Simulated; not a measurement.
# CH₃OSbZn: one molecule under many settings

How do the results and run time of CH₃OSbZn respond when the settings are drawn wide?

Program: an electronic-structure code, Gaussian basis. Level of theory: the settings change from run to run. These are calculated values, not measurements.

### Step 1. The geometry

An earlier PBE0-D4 in a triple-zeta def2 set relaxation fixed the geometry. Sb takes a core potential in def2 sets; no spin-orbit term is included.

7 atoms, charge 0, spin multiplicity 1.

Atoms are counted from 1 here; the program's logs count them from 0.

Bond lengths: O1–Sb2 1.969 Å, O1–H5 0.961 Å, Sb2–C3 1.954 Å, C3–H6 1.084 Å, C3–H7 1.085 Å. Angles: Sb2–O1–H5 111.3°, O1–Sb2–C3 96.1°, Sb2–C3–H6 120.7°, Sb2–C3–H7 122.1°, H6–C3–H7 117.0°.

### Step 2. SPW92/def2-TZVPD

Input file in.yaml:

```yaml
crystal:
  periodic: [false, false, false]
  atoms:
    - {symbol: O, position_ang: [-1.359285, 1.433935, -0.443315]}
    - {symbol: Sb, position_ang: [0.082784, 0.491008, -1.395510]}
    - {symbol: C, position_ang: [0.988357, -0.172505, 0.203673]}
    - {symbol: Zn, position_ang: [-0.282308, -2.908662, 1.366798]}
    - {symbol: H, position_ang: [-1.984980, 1.826186, -1.057517]}
    - {symbol: H, position_ang: [1.900628, -0.753153, 0.121816]}
    - {symbol: H, position_ang: [0.654805, 0.083200, 1.204055]}
basis:
  gaussian: {orbitals: def2-TZVPD}
hamiltonian: {xc: {name: SPW92}}
```

Command:

```
$ dft run in.yaml --threads 4 --pin off --events-out ev --progress --plain --max-ram 10444MiB
```

Output:

```text
Functional definition: SPW92
  name "SPW92"
  cite "Dirac, Proc. Camb. Phil. Soc. 26, 376 (1930) doi:10.1017/S0305004100016108"
  cite "Slater, Phys. Rev. 81, 385 (1951) doi:10.1103/PhysRev.81.385"
  cite "Perdew & Wang, Phys. Rev. B 45, 13244 (1992) doi:10.1103/PhysRevB.45.13244"
  exchange = slater_x
  correlation = pw_c
1388 factors; their error is unknown
mean field evaluation 1: about -57953.0197 eV, gradient 1.1e2 eV
mean field evaluation 2: about -57768.7477 eV, gradient 2.6e2 eV
mean field evaluation 4: about -57962.5780 eV, gradient 8.0e1 eV
mean field evaluation 8: about -57977.5702 eV, gradient 1.1e0 eV
mean field evaluation 16: about -57977.5213 eV, gradient 2.2e-3 eV
mean field -57977.52133047 eV, -2130.6346103193 hartree, gradient 3.8e-5 eV, S^2 0.000000; 0 other end points of the search recorded, 0 dependent functions left out
reference -57977.52138069 eV, -2130.6346121647 hartree; 35, 35 occupied and 176, 176 virtual orbitals, 1388 factors
Total energy: -57977.52138069 eV, -2130.6346121647 hartree
```

It took 0.75 s on 4 threads of Intel Xeon 6975P-C, shared host.

### Step 3. rPW86-PBE/def2-SVPD

This run has charge -1, multiplicity 2, restricted open-shell orbitals, D4 dispersion.

in.yaml, as its differences from that of step 2:

```diff
@@ -11,3 +11,6 @@
 basis:
-  gaussian: {orbitals: def2-TZVPD}
-hamiltonian: {xc: {name: SPW92}}
+  gaussian: {orbitals: def2-SVPD}
+total_charge: -1
+magnetization: {spin_polarized: false, initial_magnetization: 1}
+hamiltonian: {xc: {name: rPW86-PBE}, dispersion: d4}
+output: {forces: true}
```

The command is unchanged.

Output, shortened:

```text
Functional definition: rPW86-PBE
  name "rPW86-PBE"
  cite "Murray, Lee & Langreth, J. Chem. Theory Comput. 5, 2754 (2009) doi:10.1021/ct900365q"
  cite "Perdew, Burke & Ernzerhof, Phys. Rev. Lett. 77, 3865 (1996) doi:10.1103/PhysRevLett.77.3865"
  parent pbe
[...]
1289 factors; their error is unknown
[...]
mean field -58114.47557580 eV, -2135.6675860043 hartree, gradient 2.9e-5 eV, S^2 0.750000; 11 other end points of the search recorded, 0 dependent functions left out
[...]
reference -58114.47569190 eV, -2135.6675902710 hartree; 36, 35 occupied and 97, 98 virtual orbitals, 1289 factors
Total energy: -58114.72032135 eV, -2135.6765802375 hartree
Atom 0 at    -1.359285     1.433935    -0.443315 Å, force    -1.643361     1.130798     1.688638 eV/Å
Atom 1 at     0.082784     0.491008    -1.395510 Å, force     0.716345    -0.524096    -3.604066 eV/Å
Atom 2 at     0.988357    -0.172505     0.203673 Å, force     0.711759    -1.085932     1.948931 eV/Å
Atom 3 at    -0.282308    -2.908662     1.366798 Å, force     0.133008     0.391064    -0.243564 eV/Å
Atom 4 at    -1.984980     1.826186    -1.057517 Å, force    -0.301294     0.165448    -0.301312 eV/Å
Atom 5 at     1.900628    -0.753153     0.121816 Å, force     0.433185    -0.202143     0.026482 eV/Å
Atom 6 at     0.654805     0.083200     1.204055 Å, force    -0.049642     0.124861     0.484891 eV/Å
Dipole moment:    -0.039761     0.204458    -0.353600 e Å
```

Run time: 6 s. Hardware: 4 threads of Intel Xeon 6975P-C, shared host.

Largest force 3.712 eV/Å.

### Step 4. revPBE0/def2-TZVP

Set apart from the defaults: atoms shaken by 0.15 Å, high accuracy.

Input file in.yaml:

```yaml
crystal:
  periodic: [false, false, false]
  atoms:
    - {symbol: O, position_ang: [-1.140093, 1.317040, -0.166581]}
    - {symbol: Sb, position_ang: [-0.055102, 0.574412, -1.781367]}
    - {symbol: C, position_ang: [1.166141, -0.188998, 0.132642]}
    - {symbol: Zn, position_ang: [-0.167279, -2.979062, 1.135366]}
    - {symbol: H, position_ang: [-2.052830, 1.858949, -0.860878]}
    - {symbol: H, position_ang: [2.234064, -0.681216, 0.108632]}
    - {symbol: H, position_ang: [1.302905, 0.097381, 1.114906]}
basis:
  gaussian: {orbitals: def2-TZVP}
hamiltonian: {xc: {name: revPBE0}}
accuracy: high
output: {forces: true}
```

Same command.

Output, shortened:

```text
Functional definition: revPBE0
  name "revPBE0"
  cite "Zhang & Yang, Phys. Rev. Lett. 80, 890 (1998) doi:10.1103/PhysRevLett.80.890"
  cite "Adamo & Barone, J. Chem. Phys. 110, 6158 (1999) doi:10.1063/1.478522"
  cite "Perdew, Burke & Ernzerhof, Phys. Rev. Lett. 77, 3865 (1996) doi:10.1103/PhysRevLett.77.3865"
[...]
3292 factors; integrals over basis functions are off by at most 3.5e-8 eV
[...]
mean field -58083.02946858 eV, -2134.5119628790 hartree, gradient 5.5e-8 eV, S^2 0.000000; 0 other end points of the search recorded, 0 dependent functions left out
[...]
reference -58083.02947222 eV, -2134.5119630127 hartree; 35, 35 occupied and 143, 143 virtual orbitals, 3292 factors
Total energy: -58083.02947222 eV, -2134.5119630127 hartree
Atom 0 at    -1.140093     1.317040    -0.166581 Å, force    -4.310390     2.563908    -5.128253 eV/Å
Atom 1 at    -0.055102     0.574412    -1.781367 Å, force     1.723060    -0.953630     5.374684 eV/Å
Atom 2 at     1.166141    -0.188998     0.132642 Å, force     1.795779    -1.238275    -4.991838 eV/Å
Atom 3 at    -0.167279    -2.979062     1.135366 Å, force     0.091708     0.168023    -0.023027 eV/Å
Atom 4 at    -2.052830     1.858949    -0.860878 Å, force     3.999153    -2.388813     3.590398 eV/Å
Atom 5 at     2.234064    -0.681216     0.108632 Å, force    -1.814709     0.275012    -1.290593 eV/Å
Atom 6 at     1.302905     0.097381     1.114906 Å, force    -1.484600     1.573776     2.468629 eV/Å
Dipole moment:    -0.061601     0.101890    -0.548560 e Å
```

It took 6 s on 4 threads of Intel Xeon 6975P-C, shared host; peak memory 0.94 GiB.

Largest force 7.173 eV/Å, dipole 2.70 D.

### Step 5. LC-wPBE/def2-TZVP

Options: multiplicity 3, atoms shaken by 0.15 Å.

Input file in.yaml:

```yaml
crystal:
  periodic: [false, false, false]
  atoms:
    - {symbol: O, position_ang: [-1.445919, 1.439327, -0.455059]}
    - {symbol: Sb, position_ang: [-0.116063, 0.171871, -1.530510]}
    - {symbol: C, position_ang: [1.064862, -0.306765, 0.308805]}
    - {symbol: Zn, position_ang: [-0.563901, -2.896785, 1.435260]}
    - {symbol: H, position_ang: [-2.125818, 1.668341, -0.796173]}
    - {symbol: H, position_ang: [1.965731, -0.719788, 0.207951]}
    - {symbol: H, position_ang: [0.375791, 0.049863, 1.129614]}
basis:
  gaussian: {orbitals: def2-TZVP}
magnetization: {spin_polarized: true, initial_magnetization: 2}
hamiltonian: {xc: {name: LC-wPBE}}
output: {forces: true}
```

Same command.

Output, shortened:

```text
Functional definition: LC-wPBE
  name "LC-wPBE"
  cite "Vydrov & Scuseria, J. Chem. Phys. 125, 234109 (2006) doi:10.1063/1.2409292"
  cite "Heyd & Scuseria, J. Chem. Phys. 120, 7274 (2004) doi:10.1063/1.1668634"
  cite "Ernzerhof & Perdew, J. Chem. Phys. 109, 3313 (1998) doi:10.1063/1.476928"
  cite "Perdew, Burke & Ernzerhof, Phys. Rev. Lett. 77, 3865 (1996) doi:10.1103/PhysRevLett.77.3865"
  parent pbe
[...]
1306 factors; their error is unknown
368 factors; integrals over basis functions are off by at most 3.9e-4 eV
[...]
mean field -58079.87041605 eV, -2134.3958698396 hartree, gradient 7.1e-5 eV, S^2 2.023758; 0 other end points of the search recorded, 0 dependent functions left out
[...]
reference -58079.87041606 eV, -2134.3958698399 hartree; 36, 34 occupied and 142, 144 virtual orbitals, 1306 factors
Total energy: -58079.87041606 eV, -2134.3958698399 hartree
Atom 0 at    -1.445919     1.439327    -0.455059 Å, force    15.569354    -6.068338     6.217700 eV/Å
Atom 1 at    -0.116063     0.171871    -1.530510 Å, force    -1.064699     1.110998     1.719795 eV/Å
Atom 2 at     1.064862    -0.306765     0.308805 Å, force    -6.241863     2.706192    -0.629438 eV/Å
Atom 3 at    -0.563901    -2.896785     1.435260 Å, force     0.030643     0.054622    -0.088379 eV/Å
Atom 4 at    -2.125818     1.668341    -0.796173 Å, force   -13.619296     4.430746    -7.232370 eV/Å
Atom 5 at     1.965731    -0.719788     0.207951 Å, force     3.584616    -1.509672     0.407278 eV/Å
Atom 6 at     0.375791     0.049863     1.129614 Å, force     1.741246    -0.724548    -0.394585 eV/Å
Dipole moment:     0.141500    -0.228218    -0.269706 e Å
```

It took 2.5 s on 4 threads of Intel Xeon 6975P-C, shared host.

Largest force 17.829 eV/Å, dipole 1.83 D, ⟨S²⟩ 2.024.

### Step 6. wB97X/def2-TZVPD

This run has atoms shaken by 0.03 Å, a point charge of -1.00 e beside it.

Input file in.yaml:

```yaml
crystal:
  periodic: [false, false, false]
  atoms:
    - {symbol: O, position_ang: [-1.413911, 1.424300, -0.429077]}
    - {symbol: Sb, position_ang: [0.103050, 0.506166, -1.414974]}
    - {symbol: C, position_ang: [0.956174, -0.105556, 0.188518]}
    - {symbol: Zn, position_ang: [-0.274956, -2.884564, 1.335390]}
    - {symbol: H, position_ang: [-1.963716, 1.915132, -1.088662]}
    - {symbol: H, position_ang: [1.922041, -0.752480, 0.134907]}
    - {symbol: H, position_ang: [0.656633, 0.042906, 1.173440]}
basis:
  gaussian: {orbitals: def2-TZVPD, point_charges: [{charge: -1.00, position_ang: [4.803, -0.173, 0.186]}]}
hamiltonian: {xc: {name: wB97X}}
```

The command is unchanged.

Output, shortened:

```text
Functional definition: wB97X
  name "wB97X"
  cite "Chai & Head-Gordon, J. Chem. Phys. 128, 084106 (2008) doi:10.1063/1.2834918"
  cite "Becke, J. Chem. Phys. 107, 8554 (1997) doi:10.1063/1.475007"
[...]
  # The coefficients of nought are those of the uniform gas.
[...]
      + exact_x_lr(omega)
[...]
      + integral(e_c_pw_opposite_spin*poly(b97_u_opposite, 1, cos1, cos2, cos3, cos4))
1496 factors; their error is unknown
399 factors; integrals over basis functions are off by at most 3.9e-5 eV
[...]
mean field -58092.38102109 eV, -2134.8556260951 hartree, gradient 5.1e-5 eV, S^2 0.000000; 0 other end points of the search recorded, 0 dependent functions left out
reference -58092.38097896 eV, -2134.8556245466 hartree; 35, 35 occupied and 176, 176 virtual orbitals, 1496 factors
Total energy: -58092.38097896 eV, -2134.8556245466 hartree
```

Run time: 3.4 s. Hardware: 4 threads of Intel Xeon 6975P-C, shared host; peak memory 0.61 GiB.

### Step 7. RPBE/def2-mTZVPP

This run has multiplicity 3, a grid of angular degree 47, D3(BJ) dispersion.

Input file in.yaml:

```yaml
crystal:
  periodic: [false, false, false]
  atoms:
    - {symbol: O, position_ang: [-1.359285, 1.433935, -0.443315]}
    - {symbol: Sb, position_ang: [0.082784, 0.491008, -1.395510]}
    - {symbol: C, position_ang: [0.988357, -0.172505, 0.203673]}
    - {symbol: Zn, position_ang: [-0.282308, -2.908662, 1.366798]}
    - {symbol: H, position_ang: [-1.984980, 1.826186, -1.057517]}
    - {symbol: H, position_ang: [1.900628, -0.753153, 0.121816]}
    - {symbol: H, position_ang: [0.654805, 0.083200, 1.204055]}
basis:
  gaussian: {orbitals: def2-mTZVPP, final_grid: {core_spheres: 20, valence_spheres: 16, degree: 47}}
magnetization: {spin_polarized: true, initial_magnetization: 2}
hamiltonian: {xc: {name: RPBE}, dispersion: d3bj}
```

Same command.

Output:

```text
Functional definition: RPBE
  name "RPBE"
  cite "Hammer, Hansen & Nørskov, Phys. Rev. B 59, 7413 (1999) doi:10.1103/PhysRevB.59.7413"
  cite "Perdew, Burke & Ernzerhof, Phys. Rev. Lett. 77, 3865 (1996) doi:10.1103/PhysRevLett.77.3865"
  parameter kappa = 0.804
  parameter beta = 0.06672455060314922
  exchange = rpbe_x(kappa = kappa, mu = beta*pi^2/3)
  correlation = pbe_c(beta = beta)
1259 factors; their error is unknown
mean field evaluation 1: about -58065.1028 eV, gradient 7.1e1 eV
mean field evaluation 2: about -57709.4453 eV, gradient 1.9e2 eV
mean field evaluation 4: about -58073.3755 eV, gradient 4.9e1 eV
mean field evaluation 8: about -58088.6724 eV, gradient 3.3e0 eV
mean field evaluation 16: about -58088.7465 eV, gradient 9.3e-3 eV
mean field evaluation 32: about -58088.5300 eV, gradient 1.6e0 eV
mean field -58088.74650195 eV, -2134.7220599800 hartree, gradient 1.2e-5 eV, S^2 2.008179; 3 other end points of the search recorded, 0 dependent functions left out
reference -58088.74654630 eV, -2134.7220616098 hartree; 36, 34 occupied and 91, 93 virtual orbitals, 1259 factors
Total energy: -58089.72025601 eV, -2134.7578447817 hartree
```

Wall time 2 s (4 threads of Intel Xeon 6975P-C, shared host).

⟨S²⟩ 2.008.

### Step 8. rPW86-PBE/STO-3G

Options: multiplicity 3, D3(BJ) dispersion, relativity set to scalar, high accuracy, the search for lower states set to full.

in.yaml, as its differences from that of step 7:

```diff
@@ -11,4 +11,6 @@
 basis:
-  gaussian: {orbitals: def2-mTZVPP, final_grid: {core_spheres: 20, valence_spheres: 16, degree: 47}}
+  gaussian: {orbitals: STO-3G}
 magnetization: {spin_polarized: true, initial_magnetization: 2}
-hamiltonian: {xc: {name: RPBE}, dispersion: d3bj}
+hamiltonian: {xc: {name: rPW86-PBE}, dispersion: d3bj, pseudopotentials: {relativity: scalar}}
+accuracy: high
+scf: {lower_state_search: full}
```

Launched as before.

Output, shortened:

```text
Functional definition: rPW86-PBE
  name "rPW86-PBE"
  cite "Murray, Lee & Langreth, J. Chem. Theory Comput. 5, 2754 (2009) doi:10.1021/ct900365q"
  cite "Perdew, Burke & Ernzerhof, Phys. Rev. Lett. 77, 3865 (1996) doi:10.1103/PhysRevLett.77.3865"
  parent pbe
[...]
832 factors; integrals over basis functions are off by at most 1.8e-8 eV
[...]
mean field -224589.71568084 eV, -8253.5198188940 hartree, gradient 2.6e-8 eV, S^2 2.791897; 13 other end points of the search recorded, 0 dependent functions left out
reference -224589.71569170 eV, -8253.5198192931 hartree; 50, 48 occupied and 8, 10 virtual orbitals, 832 factors
Total energy: -224589.89831141 eV, -8253.5265304438 hartree
Relativity: scalar
```

Wall time 5.3 min (4 threads of Intel Xeon 6975P-C, shared host); peak memory 0.58 GiB.

⟨S²⟩ 2.792. The spin excess of 0.79 shows a contaminated determinant.

### Step 9. wPBEh/ANO-RCC-VTZP

Options: high accuracy, the search for lower states set to off.

in.yaml, as its differences from that of step 8:

```diff
@@ -11,6 +11,6 @@
 basis:
-  gaussian: {orbitals: STO-3G}
-magnetization: {spin_polarized: true, initial_magnetization: 2}
-hamiltonian: {xc: {name: rPW86-PBE}, dispersion: d3bj, pseudopotentials: {relativity: scalar}}
+  gaussian: {orbitals: ANO-RCC-VTZP}
+hamiltonian: {xc: {name: wPBEh}}
 accuracy: high
-scf: {lower_state_search: full}
+scf: {lower_state_search: off}
+output: {forces: true}
```

The command is unchanged.

Output, shortened:

```text
Functional definition: wPBEh
  name "wPBEh"
  cite "Heyd, Scuseria & Ernzerhof, J. Chem. Phys. 118, 8207 (2003) doi:10.1063/1.1564060"
  cite "Krukau, Vydrov, Izmaylov & Scuseria, J. Chem. Phys. 125, 224106 (2006) doi:10.1063/1.2404663"
  cite "Heyd & Scuseria, J. Chem. Phys. 120, 7274 (2004) doi:10.1063/1.1668634"
  cite "Ernzerhof & Perdew, J. Chem. Phys. 109, 3313 (1998) doi:10.1063/1.476928"
  cite "Perdew, Burke & Ernzerhof, Phys. Rev. Lett. 77, 3865 (1996) doi:10.1103/PhysRevLett.77.3865"
  parent pbe
[...]
4191 factors; integrals over basis functions are off by at most 5.0e-9 eV
157 factors; integrals over basis functions are off by at most 9.9e-10 eV
[...]
mean field -228334.55141343 eV, -8391.1399937257 hartree, gradient 5.5e-8 eV, S^2 0.000000; 0 other end points of the search recorded, 0 dependent functions left out
[...]
reference -228334.55141942 eV, -8391.1399939460 hartree; 49, 49 occupied and 180, 180 virtual orbitals, 4191 factors
Total energy: -228334.55141942 eV, -8391.1399939460 hartree
Relativity: scalar
Atom 0 at    -1.359285     1.433935    -0.443315 Å, force    -0.142123     0.095201    -0.014744 eV/Å
Atom 1 at     0.082784     0.491008    -1.395510 Å, force     0.062302    -0.026256    -0.134803 eV/Å
Atom 2 at     0.988357    -0.172505     0.203673 Å, force     0.052731    -0.018881     0.101456 eV/Å
Atom 3 at    -0.282308    -2.908662     1.366798 Å, force    -0.000781    -0.023824     0.016048 eV/Å
Atom 4 at    -1.984980     1.826186    -1.057517 Å, force     0.049034    -0.028106     0.068139 eV/Å
Atom 5 at     1.900628    -0.753153     0.121816 Å, force    -0.038800     0.021437     0.003734 eV/Å
Atom 6 at     0.654805     0.083200     1.204055 Å, force     0.017636    -0.019571    -0.039830 eV/Å
Dipole moment:     0.039655     0.098323    -0.423566 e Å
Checks for a lower state left out: stability, starts, cluster_reference, orbital_swaps, neighbouring_geometries, increment
```

Run time: 2.1 min. Hardware: 4 threads of Intel Xeon 6975P-C, shared host; peak memory 1.9 GiB.

Largest force 0.172 eV/Å, dipole 2.10 D.

### Step 10. The runs in one table

| level | charge | multiplicity | geometry | functions | energy (eV) | time |
| --- | --- | --- | --- | --- | --- | --- |
| SPW92/def2-TZVPD | 0 | 1 | relaxed | 211 | -57977.521 | 0.75 s |
| rPW86-PBE/def2-SVPD | -1 | 2 | relaxed | 133 | -58114.720 | 6 s |
| revPBE0/def2-TZVP | 0 | 1 | shaken | 178 | -58083.029 | 6 s |
| LC-wPBE/def2-TZVP | 0 | 3 | shaken | 178 | -58079.870 | 2.5 s |
| wB97X/def2-TZVPD | 0 | 1 | shaken, point charge | 211 | -58092.381 | 3.4 s |
| RPBE/def2-mTZVPP | 0 | 3 | relaxed | 127 | -58089.720 | 2 s |
| rPW86-PBE/STO-3G | 0 | 3 | relaxed | 58 | -224589.898 | 5.3 min |
| wPBEh/ANO-RCC-VTZP | 0 | 1 | relaxed | 229 | -228334.551 | 2.1 min |

### Step 11. Results

```
                                         quantity                      value
                                             runs                          8
                                         quickest   SPW92/def2-TZVPD, 0.75 s
                                          slowest  rPW86-PBE/STO-3G, 5.3 min
spread of total energies, same state and geometry                170357.0 eV
```

In words: Run time spans a factor of 427, from SPW92/def2-TZVPD to rPW86-PBE/STO-3G. The jobs differ in tasks and options as well as level. The totals spread over 170357 eV; they can't be compared across methods or bases. Some of these runs are scalar-relativistic and others not, which shifts the totals of all-electron atoms past neon by several eV an atom and more; core potentials, where a basis has them, take the core out of the total altogether. At the PBE0-D4/def2-TZVP geometry and in the same state, the sound runs without point charges leave forces up to 0.17 eV/Å (wPBEh/ANO-RCC-VTZP), against 7.2 eV/Å where the atoms were moved.
